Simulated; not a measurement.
# Po⁷³⁺ in [Ne] 3s1: an all-electron calculation

One table from this session's results is given with a row withheld; the runs are named, their logs left out.

The numbers are computed with a radial shooting solver on a logarithmic mesh, Libxc functionals (scalar-relativistic Kohn-Sham, PW91, spin-unpolarised, spherical densities, finite nucleus), except any that are marked as measured or tabulated.

### Starting point

* element: polonium (Z = 84)
* charge: +73
* electrons: 11
* configuration: [Ne] 3s1
* nuclear rms radius: 5.5628 fm

The outer shells:

Po⁷³⁺
```
[Ne] core
3s [↑ ]
```

Set-up of the first run:

Settings of this run:

```text
Z 84
configuration [Ne] 3s1 3p0 4s0 3d0 4f0
relativity scalar-relativistic
functional pw91,pw91
spin unpolarised
nucleus finite rms 5.5628 fm
c 137.035999084
```

Launch:

```bash
$ python run_ks.py task.json out
```

This one command runs every case of the session in turn.

One table of the session follows, with a row left open; its other results are not shown here.

Sizes of the orbitals, from the radial functions (bohr):

| level | <r> | outermost maximum (interpolated) | 90 % within | nodes |
| --- | --- | --- | --- | --- |
| 1s | 0.01553 | 0.00948 | 0.0285 | 0 |
| 2s | 0.06451 | 0.0549 | 0.100 | 1 |
| 2p | 0.05863 | 0.0458 | 0.0954 | 0 |
| 3s | 0.1550 | 0.147 | 0.225 | 2 |
| 3p | 0.1537 | 0.146 | 0.228 | 1 |
| 3d | 0.1357 | 0.115 | 0.206 | 0 |
| 4s | 0.2859 | 0.290 | 0.403 | 3 |
| 4f | ? | ? | ? | ? |

Estimate the missing values for 4f.

The run gave: <r>: 0.2401; outermost maximum (interpolated): 0.213; 90 % within: 0.347; nodes: 0. In the column «<r>» it lies between 3s (0.1550) and 4s (0.2859).

Caveats from the session: Spin polarisation and multiplet splitting are left out.

Cost: the run behind this took 0.07 s of wall time on one thread of Intel Xeon Platinum 8375C. The host was shared with other jobs, which can slow a run.
